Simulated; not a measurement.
# Molecular dynamics of Na$_{2}$P$_{3}$HO$_{9}$

input.yaml

```yaml
accuracy: low
crystal:
  lattice:
    - [7.259465, 0.0, 0.0]
    - [1.806985, 7.76076, 0.0]
    - [3.593903, 0.357628, 7.178212]
  atoms:
    - { symbol: Na, position: [0.513646, 0.148791, 0.645387] }
    - { symbol: Na, position: [0.486354, 0.851209, 0.354613] }
    - { symbol: Na, position: [0.008381, 0.16746, 0.651678] }
    - { symbol: Na, position: [0.991619, 0.83254, 0.348322] }
    - { symbol: H, position: [0.468312, 0.774929, 0.002684] }
    - { symbol: H, position: [0.531688, 0.225071, 0.997316] }
    - { symbol: P, position: [0.17887, 0.549206, 0.629752] }
    - { symbol: P, position: [0.82113, 0.450794, 0.370248] }
    - { symbol: P, position: [0.22173, 0.794475, 0.840691] }
    - { symbol: P, position: [0.77827, 0.205525, 0.159309] }
    - { symbol: P, position: [0.81423, 0.79643, 0.842754] }
    - { symbol: P, position: [0.18577, 0.20357, 0.157246] }
    - { symbol: O, position: [0.724789, 0.396641, 0.237315] }
    - { symbol: O, position: [0.275211, 0.603359, 0.762685] }
    - { symbol: O, position: [0.961845, 0.834223, 0.931631] }
    - { symbol: O, position: [0.038155, 0.165777, 0.068369] }
    - { symbol: O, position: [0.921847, 0.605117, 0.765634] }
    - { symbol: O, position: [0.078153, 0.394883, 0.234366] }
    - { symbol: O, position: [0.233945, 0.665771, 0.45568] }
    - { symbol: O, position: [0.766055, 0.334229, 0.54432] }
    - { symbol: O, position: [0.773319, 0.64421, 0.373968] }
    - { symbol: O, position: [0.226681, 0.35579, 0.626032] }
    - { symbol: O, position: [0.273441, 0.775441, 0.00704] }
    - { symbol: O, position: [0.726559, 0.224559, 0.99296] }
    - { symbol: O, position: [0.303969, 0.928791, 0.68604] }
    - { symbol: O, position: [0.696031, 0.071209, 0.31396] }
    - { symbol: O, position: [0.607745, 0.778984, 0.020269] }
    - { symbol: O, position: [0.392255, 0.221016, 0.979731] }
    - { symbol: O, position: [0.799799, 0.928744, 0.692812] }
    - { symbol: O, position: [0.200201, 0.071256, 0.307188] }
basis:
  ecutwfc: 420.0
kpoints:
  mp_grid: { grid: [2, 1, 1] }
hamiltonian:
  xc: pbe
  dispersion: d3bj
scf:
  occupations: { method: fermi_dirac, width: 0.05 }
  lower_state_search: "off"
md:
  timestep: 0.5
  n_steps: 150
  ensemble: npt_langevin
  temperature: 500.0
  initial_velocities: maxwell_boltzmann
  seed: 499913
  friction: 0.05
  pressure: 0.0
  fix_cell: []
```

Run as:

```bash
$ dft run input.yaml --threads 1 --pin off --max-ram 3072MiB --backend cpu --events-out ev --progress --plain --runs-dir out
```

It starts from an unrelaxed structure (largest force component 0.78 eV/Å).

Output, in part (step lines):

```
md step     0: t =     0.00 fs  T =   483.3 K  F+E_penalty+E_count = -20746.74000753 eV  E_kin = 1.874270 eV  conserved = -20745.12436253 eV  P_inst = -4.1776 GPa  V = 404.4130 Å³  selection 1  (9 SCF iters)
md step     1: t =     0.50 fs  T =   486.0 K  F+E_penalty+E_count = -20746.73385697 eV  E_kin = 1.884604 eV  conserved = -20745.12443500 eV  P_inst = -4.1437 GPa  V = 404.4079 Å³  selection 1  (8 SCF iters)
md step     2: t =     1.00 fs  T =   490.1 K  F+E_penalty+E_count = -20746.71387050 eV  E_kin = 1.900546 eV  conserved = -20745.12429701 eV  P_inst = -4.0727 GPa  V = 404.3964 Å³  selection 1  (8 SCF iters)
md step     3: t =     1.50 fs  T =   464.6 K  F+E_penalty+E_count = -20746.68349314 eV  E_kin = 1.801608 eV  conserved = -20745.12430458 eV  P_inst = -3.9757 GPa  V = 404.3097 Å³  selection 1  (8 SCF iters)
md step     4: t =     2.00 fs  T =   429.5 K  F+E_penalty+E_count = -20746.64434674 eV  E_kin = 1.665531 eV  conserved = -20745.12383575 eV  P_inst = -3.8581 GPa  V = 404.1294 Å³  selection 1  (8 SCF iters)
md step     5: t =     2.50 fs  T =   410.7 K  F+E_penalty+E_count = -20746.60361890 eV  E_kin = 1.592624 eV  conserved = -20745.12362420 eV  P_inst = -3.6961 GPa  V = 403.8886 Å³  selection 1  (6 SCF iters)
md step     6: t =     3.00 fs  T =   418.7 K  F+E_penalty+E_count = -20746.56269650 eV  E_kin = 1.623643 eV  conserved = -20745.12346045 eV  P_inst = -3.4800 GPa  V = 403.6017 Å³  selection 1  (6 SCF iters)
md step     7: t =     3.50 fs  T =   419.3 K  F+E_penalty+E_count = -20746.51630331 eV  E_kin = 1.626018 eV  conserved = -20745.12337526 eV  P_inst = -3.2843 GPa  V = 403.3465 Å³  selection 1  (6 SCF iters)
[... lines left out ...]
```

The steps, from the saved trajectory:

```csv
time (fs),T (K),potential energy less start (eV),conserved less start (meV/atom),P (GPa),volume (Å³)
0.0,483,0.000,0.00,-4.2,404.4
2.5,411,0.136,0.02,-3.7,403.9
5.0,433,0.360,0.03,-2.7,402.5
7.5,351,0.596,0.04,-1.7,401.1
10.0,319,0.742,0.03,-1.0,399.9
12.5,391,0.908,0.02,-0.2,398.4
15.0,333,1.039,0.01,0.0,396.6
17.5,347,1.147,0.03,0.1,395.2
20.0,330,1.124,0.02,-0.1,394.6
22.5,330,1.064,0.03,-0.3,393.9
25.0,391,0.944,-0.04,-0.9,393.1
27.5,340,1.030,0.00,-1.5,392.8
30.0,304,1.113,0.00,-0.8,391.8
32.5,393,1.160,-0.02,0.4,390.6
35.0,398,1.174,0.00,1.1,390.3
37.5,401,1.208,-0.01,1.3,390.0
40.0,450,1.220,-0.01,1.0,390.1
42.5,464,1.214,-0.01,1.0,389.9
45.0,502,1.158,-0.01,1.2,389.9
47.5,487,1.192,-0.03,1.4,390.4
50.0,572,1.355,-0.01,1.9,390.5
52.5,571,1.393,-0.02,1.2,391.3
55.0,656,1.286,-0.05,-0.5,392.8
57.5,670,1.406,-0.04,-2.2,395.4
60.0,471,1.598,-0.02,-3.7,397.4
62.5,416,1.774,-0.02,-4.2,398.6
65.0,396,1.995,0.01,-4.2,399.2
67.5,468,1.974,-0.02,-4.1,399.0
70.0,514,1.908,-0.02,-3.5,398.7
72.5,525,1.917,-0.02,-2.5,398.2
75.0,524,1.870,-0.01,-1.0,397.0
```

The run went to its last step. The conserved energy stayed within 0.059 meV per atom of its start (net change -0.0098 meV per atom), so the integration is sound. A run of 0.075 ps of so small a system gives no equilibrium averages. Limits of this set-up: coarse k mesh, low accuracy level. The cell's volume went from 404 to 397 Å³.

Mean squared displacements from the first frame to the last, about the centre of mass, the cell's change included: Na 0.13 Å², H 0.06 Å², P 0.01 Å², O 0.03 Å².

Last frame:

```xyz
30
Lattice="7.2796 -0.1277 0.1124 1.6755 7.7130 0.1512 3.7087 0.4077 7.1081" Properties=species:S:1:pos:R:3
Na 6.390 1.648 4.924
Na 5.947 6.758 2.731
Na 2.800 1.561 4.434
Na 9.853 6.345 2.834
H 4.669 5.853 0.325
H 8.076 1.974 7.340
P 4.616 4.549 4.624
P 8.086 3.573 2.878
P 6.198 6.540 6.035
P 6.601 1.629 1.333
P 10.390 6.400 6.209
P 2.330 1.617 1.304
O 6.921 3.117 1.901
O 5.991 4.985 5.587
O 11.879 6.751 6.827
O 0.890 1.356 0.712
O 10.728 4.878 5.860
O 2.115 3.075 1.910
O 4.507 5.255 3.316
O 8.113 2.761 4.160
O 8.191 5.083 2.972
O 4.688 3.071 4.697
O 3.325 6.009 0.137
O 9.405 2.196 7.263
O 6.228 7.532 4.872
O 6.241 0.689 2.459
O 5.702 5.840 0.337
O 6.931 1.953 7.161
O 9.862 7.230 5.151
O 2.713 0.610 2.311
```

Time of the run: 12 min on 1 thread of Arm Neoverse V2, on a shared host, peak memory 0.74 GiB.
